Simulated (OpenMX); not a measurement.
Si:

```
Si
1.0
    -2.37137    2.37137    1.32927
     2.37137   -2.37137    1.32927
     2.37137    2.37137   -1.32927
Si
2
Direct
  0.50000 0.50000 0.00000
  0.25000 0.75000 0.50000
```

This isn't the form of Si at room conditions, which is diamond.

* Program: OpenMX 3.8.5
* Task: single point
* Functional: PBE
* Potentials or basis: OpenMX 2013 PBE set, Si7.0-s2p2d1, grid cutoff 300 Ry
* k mesh: 11 × 11 × 11
* Occupations: fermi-dirac, width 0.05 eV
* Spin: no spin polarisation

On this cell: pressure 4.3 GPa; largest force under 0.003 eV/Å; band gap on the k mesh none (metal or under the smearing width).

The same run follows on a disturbed copy (atoms moved at random, drawn with an rms of 0.05 Å):

```
CELL_PARAMETERS angstrom
-2.37137 2.37137 1.32927
2.37137 -2.37137 1.32927
2.37137 2.37137 -1.32927
ATOMIC_POSITIONS crystal
Si 0.50062 0.50499 0.99094
Si 0.25566 0.75901 0.49494
```

Question: What changes?

Answer: The energy (extrapolated to zero smearing) moves by +0.3 meV/atom; pressure 4.3 GPa; largest force 0.081 eV/Å; band gap on the k mesh none (metal or under the smearing width).

Forces on the atoms (eV/Å):
```
Si   0.042  0.067  0.005
Si  -0.042 -0.069 -0.006
```

Caveats: the basis of atomic orbitals isn't converged, which shifts pressures, moduli and gaps.

Cost: of two timed runs behind this (PBE single point; inputs of 2 atoms), the shorter needed 54 s of wall time and the longer 78 s, on one thread of Intel Xeon 6975P-C (Granite Rapids). Launch command: `openmx Si.dat -nt 1 > Si.std`. The hosts were shared with other jobs, which can slow a run.
